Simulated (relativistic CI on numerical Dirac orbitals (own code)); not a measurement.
# Ions with 23 electrons, Hs⁸⁵⁺ to Cn⁸⁹⁺: levels along an isoelectronic sequence

How do the lowest levels of 23-electron ions move as Z rises from 108 to 112? Each ion is run with the same configurations.

The numbers are computed with relativistic CI on numerical Dirac orbitals (own code) version 2 (Dirac-Coulomb-Breit CI, KLI orbitals optimised for each configuration, model QED (radiative potential, 1s self-energy scaled to tabulated hydrogen-like ionisation energies)), except any that are marked as measured or tabulated.

### Step 1. What is computed

- electrons: 23
- ions: Hs⁸⁵⁺, Mt⁸⁶⁺, Ds⁸⁷⁺, Rg⁸⁸⁺, Cn⁸⁹⁺
- configurations: [Ar] 3d5; [Ar] 3d3 4s2; [Ne] 3s2 3p5 3d6; [Ne] 3s2 3p4 3d7; [Ne] 3s 3p6 3d6; [Ar] 3d4 4s; [Ar] 3d4 4p

### Step 2. Hs⁸⁵⁺ (Z = 108)

Settings, as recorded:

```ini
atom Hs  Z=108  charge=85  electrons=23
nucleus A=269  rms_radius_fm=5.9666
hamiltonian dirac-coulomb  breit=on  qed=on  c_scale=1
orbitals kli  potential=per-configuration
slater_scale 1
correlation none
mixing on
configurations
  [Ar] 3d5
  [Ar] 3d3 4s2
  [Ne] 3s2 3p5 3d6
  [Ne] 3s2 3p4 3d7
  [Ne] 3s 3p6 3d6
  [Ar] 3d4 4s
  [Ar] 3d4 4p
end
```

The program writes no log. Results of the run, from its result record (rounded, main fields):

```text
status: converged
levels [i, E_cm, J2, conf, term, w_term, jj, w_jj, g, tau_s]:
  - [0, 0, 5, "3s2 3p6 3d5", "2D", 0.2913, "3d5/2", 0.9964, 1.192, "-"]
  - [1, 3223485.2, 5, "3s2 3p6 3d5", "6S", 0.2648, "3d3/2^3 3d5/2^2", 0.9954, 1.285, 1.112e-09]
  - [2, 3341106.1, 11, "3s2 3p6 3d5", "2H", 0.485, "3d3/2^3 3d5/2^2", 0.9986, 1.067, "-"]
  - [3, 3351422.9, 7, "3s2 3p6 3d5", "4G", 0.2842, "3d3/2^3 3d5/2^2", 0.9985, 1.145, 2.753e-09]
  - [4, 3396746.9, 3, "3s2 3p6 3d5", "4D", 0.3571, "3d3/2^3 3d5/2^2", 0.9978, 1.073, 1.324e-09]
  - [5, 3440903.1, 9, "3s2 3p6 3d5", "2G", 0.3927, "3d3/2^3 3d5/2^2", 0.9975, 1.106, 3.517e-06]
  - [6, 3508442.8, 5, "3s2 3p6 3d5", "2D", 0.4406, "3d3/2^3 3d5/2^2", 0.9956, 1.102, 1.904e-07]
  - [7, 3559574.7, 7, "3s2 3p6 3d5", "2G", 0.3843, "3d3/2^3 3d5/2^2", 0.9974, 1.039, 4.004e-08]
  - [8, 3602213.7, 1, "3s2 3p6 3d5", "2S", 0.3848, "3d3/2^3 3d5/2^2", 0.9923, 1.646, 9.723e-07]
  - [9, 3844890.8, 3, "3s2 3p6 3d5", "2D", 0.6885, "3d3/2^3 3d5/2^2", 0.993, 0.8019, 3.374e-08]
  - [10, 6566803.9, 5, "3s2 3p6 3d5", "6S", 0.4077, "3d3/2^2 3d5/2^3", 0.9944, 1.326, 6.354e-10]
  - [11, 6654795.2, 11, "3s2 3p6 3d5", "4G", 0.5179, "3d3/2^2 3d5/2^3", 0.9989, 1.076, 1.604e-09]
  - [12, 6677855.7, 7, "3s2 3p6 3d5", "4D", 0.5253, "3d3/2^2 3d5/2^3", 0.999, 1.193, 1.078e-09]
  - [13, 6691236.8, 9, "3s2 3p6 3d5", "4G", 0.663, "3d3/2^2 3d5/2^3", 0.9978, 1.124, 1.603e-09]
  - [14, 6697238.5, 13, "3s2 3p6 3d5", "2I", 0.9997, "3d3/2^2 3d5/2^3", 0.9997, 1.049, 8.639e-09]
  - [15, 6798479.4, 1, "3s2 3p6 3d5", "4D", 0.7978, "3d3/2^2 3d5/2^3", 0.9976, 0.3721, 8.497e-10]
  - [16, 6805276.9, 5, "3s2 3p6 3d5", "2F", 0.4272, "3d3/2^2 3d5/2^3", 0.9973, 1.008, 1.217e-09]
  - [17, 6805974.6, 3, "3s2 3p6 3d5", "4P", 0.5394, "3d3/2^2 3d5/2^3", 0.997, 1.135, 7.19e-10]
  - [18, 6861994.9, 9, "3s2 3p6 3d5", "2H", 0.5423, "3d3/2^2 3d5/2^3", 0.999, 1.075, 1.201e-09]
  - [19, 6890829.5, 7, "3s2 3p6 3d5", "2G", 0.6132, "3d3/2^2 3d5/2^3", 0.9989, 0.9606, 3.431e-09]
  - "... 20 more rows left out ..."
lines, the strongest and those to the lowest levels [upper, lower, type, S_au, A_per_s, branching]:
  - [1, 0, "M1", 5.973, 8.994e+08, 0.9999]
  - [3, 0, "M1", 2.858, 3.628e+08, 0.9989]
  - [4, 0, "M1", 2.858, 7.553e+08, 1]
  - [7, 0, "M1", 0.164, 2.494e+07, 0.9988]
  - [9, 0, "M1", 0.0753, 2.886e+07, 0.9737]
  - [10, 1, "M1", 8.405, 1.412e+09, 0.8972]
  - [11, 2, "M1", 6.532, 5.342e+08, 0.8568]
  - [12, 1, "M1", 1.675, 2.328e+08, 0.2509]
  - [13, 2, "M1", 2.074, 2.103e+08, 0.3372]
  - [14, 2, "M1", 1.584, 1.154e+08, 0.9968]
n_levels_all: 803
total_energy [Ha]: -33912.303905
configurations [conf, odd, states, E_av_cm, breit_Ha, qed_Ha, corr_Ha]:
  - ["3s2 3p6 3d5", 0, 252, 6.87695e+06, 59.7, 48.77, "-"]
  - ["3s2 3p6 3d3 4s2", 0, 120, 7.64036e+07, 59.44, 49.37, "-"]
  - ["3s2 3p5 3d6", 1, 1260, 1.95025e+07, 59.13, 48.6, "-"]
  - ["3s2 3p4 3d7", 0, 1800, 3.22386e+07, 58.58, 48.42, "-"]
  - ["3s 3p6 3d6", 0, 420, 3.53045e+07, 59.21, 47.98, "-"]
  - ["3s2 3p6 3d4 4s", 0, 420, 4.14054e+07, 59.56, 49.07, "-"]
  - ["3s2 3p6 3d4 4p", 1, 1260, 4.74797e+07, 59.58, 48.85, "-"]
```

Wall time 0.48 s (1 thread, shared host).

### Step 3. Mt⁸⁶⁺ (Z = 109)

Changes to the settings of step 2:

```diff
@@ -1,3 +1,3 @@
-atom Hs  Z=108  charge=85  electrons=23
-nucleus A=269  rms_radius_fm=5.9666
+atom Mt  Z=109  charge=86  electrons=23
+nucleus A=277  rms_radius_fm=6.0196
 hamiltonian dirac-coulomb  breit=on  qed=on  c_scale=1
```

From the record:

```text
status: converged
levels [i, E_cm, J2, conf, term, w_term, jj, w_jj, g, tau_s]:
  - [0, 0, 5, "3s2 3p6 3d5", "2D", 0.2917, "3d5/2", 0.9966, 1.19, "-"]
  - [1, 3369064.3, 5, "3s2 3p6 3d5", "4P", 0.2646, "3d3/2^3 3d5/2^2", 0.9957, 1.284, 9.767e-10]
  - [2, 3486229.2, 11, "3s2 3p6 3d5", "2H", 0.4854, "3d3/2^3 3d5/2^2", 0.9987, 1.067, "-"]
  - [3, 3497727, 7, "3s2 3p6 3d5", "4G", 0.2838, "3d3/2^3 3d5/2^2", 0.9986, 1.145, 2.423e-09]
  - [4, 3544286.9, 3, "3s2 3p6 3d5", "4D", 0.3568, "3d3/2^3 3d5/2^2", 0.9979, 1.072, 1.166e-09]
  - [5, 3587915.2, 9, "3s2 3p6 3d5", "2G", 0.3936, "3d3/2^3 3d5/2^2", 0.9976, 1.106, 2.987e-06]
  - [6, 3656727.2, 5, "3s2 3p6 3d5", "2D", 0.4417, "3d3/2^3 3d5/2^2", 0.9958, 1.101, 1.687e-07]
  - [7, 3708344.8, 7, "3s2 3p6 3d5", "2G", 0.3849, "3d3/2^3 3d5/2^2", 0.9975, 1.038, 3.506e-08]
  - [8, 3752532.9, 1, "3s2 3p6 3d5", "2S", 0.3854, "3d3/2^3 3d5/2^2", 0.9927, 1.643, 8.385e-07]
  - [9, 3998125.2, 3, "3s2 3p6 3d5", "2D", 0.6892, "3d3/2^3 3d5/2^2", 0.9934, 0.8016, 2.998e-08]
  - [10, 6859255, 5, "3s2 3p6 3d5", "6S", 0.408, "3d3/2^2 3d5/2^3", 0.9947, 1.326, 5.592e-10]
  - [11, 6946661, 11, "3s2 3p6 3d5", "4G", 0.5181, "3d3/2^2 3d5/2^3", 0.999, 1.076, 1.411e-09]
  - [12, 6971041.2, 7, "3s2 3p6 3d5", "4D", 0.5255, "3d3/2^2 3d5/2^3", 0.9991, 1.192, 9.48e-10]
  - [13, 6983946.9, 9, "3s2 3p6 3d5", "4G", 0.6632, "3d3/2^2 3d5/2^3", 0.998, 1.123, 1.41e-09]
  - "... 26 more rows left out ..."
n_levels_all: 803
total_energy [Ha]: -34716.444888
configurations [conf, odd, states, E_av_cm, breit_Ha, qed_Ha, corr_Ha]:
  - ["3s2 3p6 3d5", 0, 252, 7.17192e+06, 61.85, 50.5, "-"]
  - ["3s2 3p6 3d3 4s2", 0, 120, 7.78122e+07, 61.59, 51.12, "-"]
  - ["3s2 3p5 3d6", 1, 1260, 2.02735e+07, 61.26, 50.32, "-"]
  - ["3s2 3p4 3d7", 0, 1800, 3.3487e+07, 60.68, 50.13, "-"]
  - ["3s 3p6 3d6", 0, 420, 3.67789e+07, 61.33, 49.68, "-"]
  - ["3s2 3p6 3d4 4s", 0, 420, 4.22559e+07, 61.71, 50.81, "-"]
  - ["3s2 3p6 3d4 4p", 1, 1260, 4.86001e+07, 61.73, 50.58, "-"]
```

Wall time 0.48 s (1 thread, shared host).

### Step 4. Ds⁸⁷⁺ (Z = 110)

Changes to the settings of step 3:

```diff
@@ -1,3 +1,3 @@
-atom Mt  Z=109  charge=86  electrons=23
-nucleus A=277  rms_radius_fm=6.0196
+atom Ds  Z=110  charge=87  electrons=23
+nucleus A=282  rms_radius_fm=6.0522
 hamiltonian dirac-coulomb  breit=on  qed=on  c_scale=1
```

From the record:

```text
status: converged
levels [i, E_cm, J2, conf, term, w_term, jj, w_jj, g, tau_s]:
  - [0, 0, 5, "3s2 3p6 3d5", "2D", 0.2921, "3d5/2", 0.9967, 1.189, "-"]
  - [1, 3519523.9, 5, "3s2 3p6 3d5", "4P", 0.2654, "3d3/2^3 3d5/2^2", 0.9959, 1.283, 8.592e-10]
  - [2, 3636186.4, 11, "3s2 3p6 3d5", "2H", 0.4859, "3d3/2^3 3d5/2^2", 0.9987, 1.066, "-"]
  - [3, 3648897.7, 7, "3s2 3p6 3d5", "4G", 0.2835, "3d3/2^3 3d5/2^2", 0.9987, 1.144, 2.136e-09]
  - [4, 3696714, 3, "3s2 3p6 3d5", "4D", 0.3565, "3d3/2^3 3d5/2^2", 0.998, 1.071, 1.029e-09]
  - [5, 3739781.5, 9, "3s2 3p6 3d5", "2G", 0.3944, "3d3/2^3 3d5/2^2", 0.9977, 1.105, 2.54e-06]
  - [6, 3809877.7, 5, "3s2 3p6 3d5", "2D", 0.4429, "3d3/2^3 3d5/2^2", 0.9961, 1.1, 1.496e-07]
  - [7, 3861984.1, 7, "3s2 3p6 3d5", "2G", 0.3854, "3d3/2^3 3d5/2^2", 0.9977, 1.037, 3.074e-08]
  - [8, 3907727.9, 1, "3s2 3p6 3d5", "2S", 0.386, "3d3/2^3 3d5/2^2", 0.9931, 1.641, 7.23e-07]
  - [9, 4156245.5, 3, "3s2 3p6 3d5", "2D", 0.6898, "3d3/2^3 3d5/2^2", 0.9937, 0.8012, 2.667e-08]
  - [10, 7161484.8, 5, "3s2 3p6 3d5", "6S", 0.4083, "3d3/2^2 3d5/2^3", 0.995, 1.326, 4.927e-10]
  - [11, 7248254, 11, "3s2 3p6 3d5", "4G", 0.5182, "3d3/2^2 3d5/2^3", 0.999, 1.075, 1.242e-09]
  - [12, 7273986, 7, "3s2 3p6 3d5", "4D", 0.5256, "3d3/2^2 3d5/2^3", 0.9991, 1.192, 8.351e-10]
  - [13, 7286398.3, 9, "3s2 3p6 3d5", "4G", 0.6634, "3d3/2^2 3d5/2^3", 0.9981, 1.122, 1.242e-09]
  - "... 26 more rows left out ..."
n_levels_all: 803
total_energy [Ha]: -35537.389059
configurations [conf, odd, states, E_av_cm, breit_Ha, qed_Ha, corr_Ha]:
  - ["3s2 3p6 3d5", 0, 252, 7.47665e+06, 64.08, 52.27, "-"]
  - ["3s2 3p6 3d3 4s2", 0, 120, 7.92121e+07, 63.82, 52.91, "-"]
  - ["3s2 3p5 3d6", 1, 1260, 2.1075e+07, 63.46, 52.07, "-"]
  - ["3s2 3p4 3d7", 0, 1800, 3.47866e+07, 62.86, 51.87, "-"]
  - ["3s 3p6 3d6", 0, 420, 3.83171e+07, 63.53, 51.42, "-"]
  - ["3s2 3p6 3d4 4s", 0, 420, 4.3107e+07, 63.94, 52.58, "-"]
  - ["3s2 3p6 3d4 4p", 1, 1260, 4.97338e+07, 63.95, 52.35, "-"]
```

It took 0.48 s on 1 thread, shared host.

### Step 5. Rg⁸⁸⁺ (Z = 111)

Changes to the settings of step 4:

```diff
@@ -1,2 +1,2 @@
-atom Ds  Z=110  charge=87  electrons=23
+atom Rg  Z=111  charge=88  electrons=23
 nucleus A=282  rms_radius_fm=6.0522
```

From the record:

```text
status: converged
levels [i, E_cm, J2, conf, term, w_term, jj, w_jj, g, tau_s]:
  - [0, 0, 5, "3s2 3p6 3d5", "2D", 0.2926, "3d5/2", 0.9969, 1.188, "-"]
  - [1, 3674970.2, 5, "3s2 3p6 3d5", "4P", 0.2662, "3d3/2^3 3d5/2^2", 0.9961, 1.282, 7.569e-10]
  - [2, 3791083.1, 11, "3s2 3p6 3d5", "2H", 0.4863, "3d3/2^3 3d5/2^2", 0.9988, 1.065, "-"]
  - [3, 3805040.8, 7, "3s2 3p6 3d5", "4G", 0.2831, "3d3/2^3 3d5/2^2", 0.9987, 1.143, 1.885e-09]
  - [4, 3854134.1, 3, "3s2 3p6 3d5", "4D", 0.3562, "3d3/2^3 3d5/2^2", 0.998, 1.069, 9.085e-10]
  - [5, 3896607.7, 9, "3s2 3p6 3d5", "2G", 0.3953, "3d3/2^3 3d5/2^2", 0.9978, 1.104, 2.162e-06]
  - [6, 3968000.1, 5, "3s2 3p6 3d5", "2D", 0.444, "3d3/2^3 3d5/2^2", 0.9963, 1.1, 1.327e-07]
  - [7, 4020598.5, 7, "3s2 3p6 3d5", "2G", 0.3859, "3d3/2^3 3d5/2^2", 0.9978, 1.037, 2.698e-08]
  - [8, 4067905.3, 1, "3s2 3p6 3d5", "2S", 0.3865, "3d3/2^3 3d5/2^2", 0.9935, 1.638, 6.236e-07]
  - [9, 4319358, 3, "3s2 3p6 3d5", "2D", 0.6904, "3d3/2^3 3d5/2^2", 0.9941, 0.8009, 2.375e-08]
  - [10, 7473705.6, 5, "3s2 3p6 3d5", "6S", 0.4086, "3d3/2^2 3d5/2^3", 0.9953, 1.325, 4.348e-10]
  - [11, 7559786.2, 11, "3s2 3p6 3d5", "4G", 0.5183, "3d3/2^2 3d5/2^3", 0.9991, 1.074, 1.096e-09]
  - [12, 7586902.4, 7, "3s2 3p6 3d5", "4D", 0.5257, "3d3/2^2 3d5/2^3", 0.9992, 1.191, 7.365e-10]
  - [13, 7598803.2, 9, "3s2 3p6 3d5", "4G", 0.6636, "3d3/2^2 3d5/2^3", 0.9982, 1.122, 1.095e-09]
  - "... 26 more rows left out ..."
n_levels_all: 803
total_energy [Ha]: -36376.139774
configurations [conf, odd, states, E_av_cm, breit_Ha, qed_Ha, corr_Ha]:
  - ["3s2 3p6 3d5", 0, 252, 7.79135e+06, 66.38, 54.07, "-"]
  - ["3s2 3p6 3d3 4s2", 0, 120, 8.06e+07, 66.12, 54.73, "-"]
  - ["3s2 3p5 3d6", 1, 1260, 2.19084e+07, 65.74, 53.86, "-"]
  - ["3s2 3p4 3d7", 0, 1800, 3.614e+07, 65.11, 53.65, "-"]
  - ["3s 3p6 3d6", 0, 420, 3.99241e+07, 65.8, 53.19, "-"]
  - ["3s2 3p6 3d4 4s", 0, 420, 4.39571e+07, 66.24, 54.4, "-"]
  - ["3s2 3p6 3d4 4p", 1, 1260, 5.08804e+07, 66.26, 54.15, "-"]
```

Run time: 0.48 s. Hardware: 1 thread, shared host.

### Step 6. Cn⁸⁹⁺ (Z = 112)

Changes to the settings of step 5:

```diff
@@ -1,3 +1,3 @@
-atom Rg  Z=111  charge=88  electrons=23
-nucleus A=282  rms_radius_fm=6.0522
+atom Cn  Z=112  charge=89  electrons=23
+nucleus A=285  rms_radius_fm=6.0716
 hamiltonian dirac-coulomb  breit=on  qed=on  c_scale=1
```

From the record:

```text
status: converged
levels [i, E_cm, J2, conf, term, w_term, jj, w_jj, g, tau_s]:
  - [0, 0, 5, "3s2 3p6 3d5", "2D", 0.293, "3d5/2", 0.997, 1.187, "-"]
  - [1, 3835536.8, 5, "3s2 3p6 3d5", "4P", 0.2669, "3d3/2^3 3d5/2^2", 0.9963, 1.281, 6.677e-10]
  - [2, 3951052.6, 11, "3s2 3p6 3d5", "2H", 0.4867, "3d3/2^3 3d5/2^2", 0.9988, 1.064, "-"]
  - [3, 3966290, 7, "3s2 3p6 3d5", "4G", 0.2828, "3d3/2^3 3d5/2^2", 0.9988, 1.143, 1.665e-09]
  - [4, 4016681.2, 3, "3s2 3p6 3d5", "4D", 0.356, "3d3/2^3 3d5/2^2", 0.9981, 1.068, 8.032e-10]
  - [5, 4058527.3, 9, "3s2 3p6 3d5", "2G", 0.396, "3d3/2^3 3d5/2^2", 0.9979, 1.103, 1.843e-06]
  - [6, 4131228.3, 5, "3s2 3p6 3d5", "2D", 0.445, "3d3/2^3 3d5/2^2", 0.9964, 1.099, 1.178e-07]
  - [7, 4184321.9, 7, "3s2 3p6 3d5", "2G", 0.3863, "3d3/2^3 3d5/2^2", 0.9979, 1.036, 2.37e-08]
  - [8, 4233199.2, 1, "3s2 3p6 3d5", "2S", 0.3871, "3d3/2^3 3d5/2^2", 0.9938, 1.636, 5.379e-07]
  - [9, 4487597.7, 3, "3s2 3p6 3d5", "2D", 0.691, "3d3/2^3 3d5/2^2", 0.9944, 0.8005, 2.116e-08]
  - [10, 7796185.3, 5, "3s2 3p6 3d5", "6S", 0.4088, "3d3/2^2 3d5/2^3", 0.9955, 1.325, 3.841e-10]
  - [11, 7881525.2, 11, "3s2 3p6 3d5", "4G", 0.5184, "3d3/2^2 3d5/2^3", 0.9991, 1.074, 9.673e-10]
  - [12, 7910058.2, 7, "3s2 3p6 3d5", "4D", 0.5259, "3d3/2^2 3d5/2^3", 0.9992, 1.191, 6.505e-10]
  - [13, 7921429.1, 9, "3s2 3p6 3d5", "4G", 0.6638, "3d3/2^2 3d5/2^3", 0.9983, 1.121, 9.67e-10]
  - "... 26 more rows left out ..."
n_levels_all: 803
total_energy [Ha]: -37231.988403
configurations [conf, odd, states, E_av_cm, breit_Ha, qed_Ha, corr_Ha]:
  - ["3s2 3p6 3d5", 0, 252, 8.11629e+06, 68.77, 55.88, "-"]
  - ["3s2 3p6 3d3 4s2", 0, 120, 8.19787e+07, 68.51, 56.57, "-"]
  - ["3s2 3p5 3d6", 1, 1260, 2.27747e+07, 68.09, 55.67, "-"]
  - ["3s2 3p4 3d7", 0, 1800, 3.75491e+07, 67.45, 55.45, "-"]
  - ["3s 3p6 3d6", 0, 420, 4.15971e+07, 68.16, 54.97, "-"]
  - ["3s2 3p6 3d4 4s", 0, 420, 4.48077e+07, 68.62, 56.22, "-"]
  - ["3s2 3p6 3d4 4p", 1, 1260, 5.20402e+07, 68.64, 55.97, "-"]
```

Wall time 0.48 s (1 thread, shared host).

### Step 7. The sequence in one table

```csv
ion,lowest level,LS (%),jj (%),excitation 1 (eV),excitation 2 (eV),excitation 3 (eV)
Hs⁸⁵⁺,3d5 [3d5/2] J=5/2,29,100,399.66,414.24,415.52
Mt⁸⁶⁺,3d5 [3d5/2] J=5/2,29,100,417.71,432.24,433.66
Ds⁸⁷⁺,3d5 [3d5/2] J=5/2,29,100,436.37,450.83,452.41
Rg⁸⁸⁺,3d5 [3d5/2] J=5/2,29,100,455.64,470.03,471.76
Cn⁸⁹⁺,3d5 [3d5/2] J=5/2,29,100,475.55,489.87,491.76
```

### Step 8. Summary of results

| quantity | value |
| --- | --- |
| lowest level, first ion | 3d5 [3d5/2] J=5/2 |
| lowest level, last ion | 3d5 [3d5/2] J=5/2 |
| changes of the lowest level | none |
| mean jj purity of the low levels | 100 % |

The lowest level stays 3d5 [3d5/2] J=5/2 throughout. Only the listed configurations are in the model.
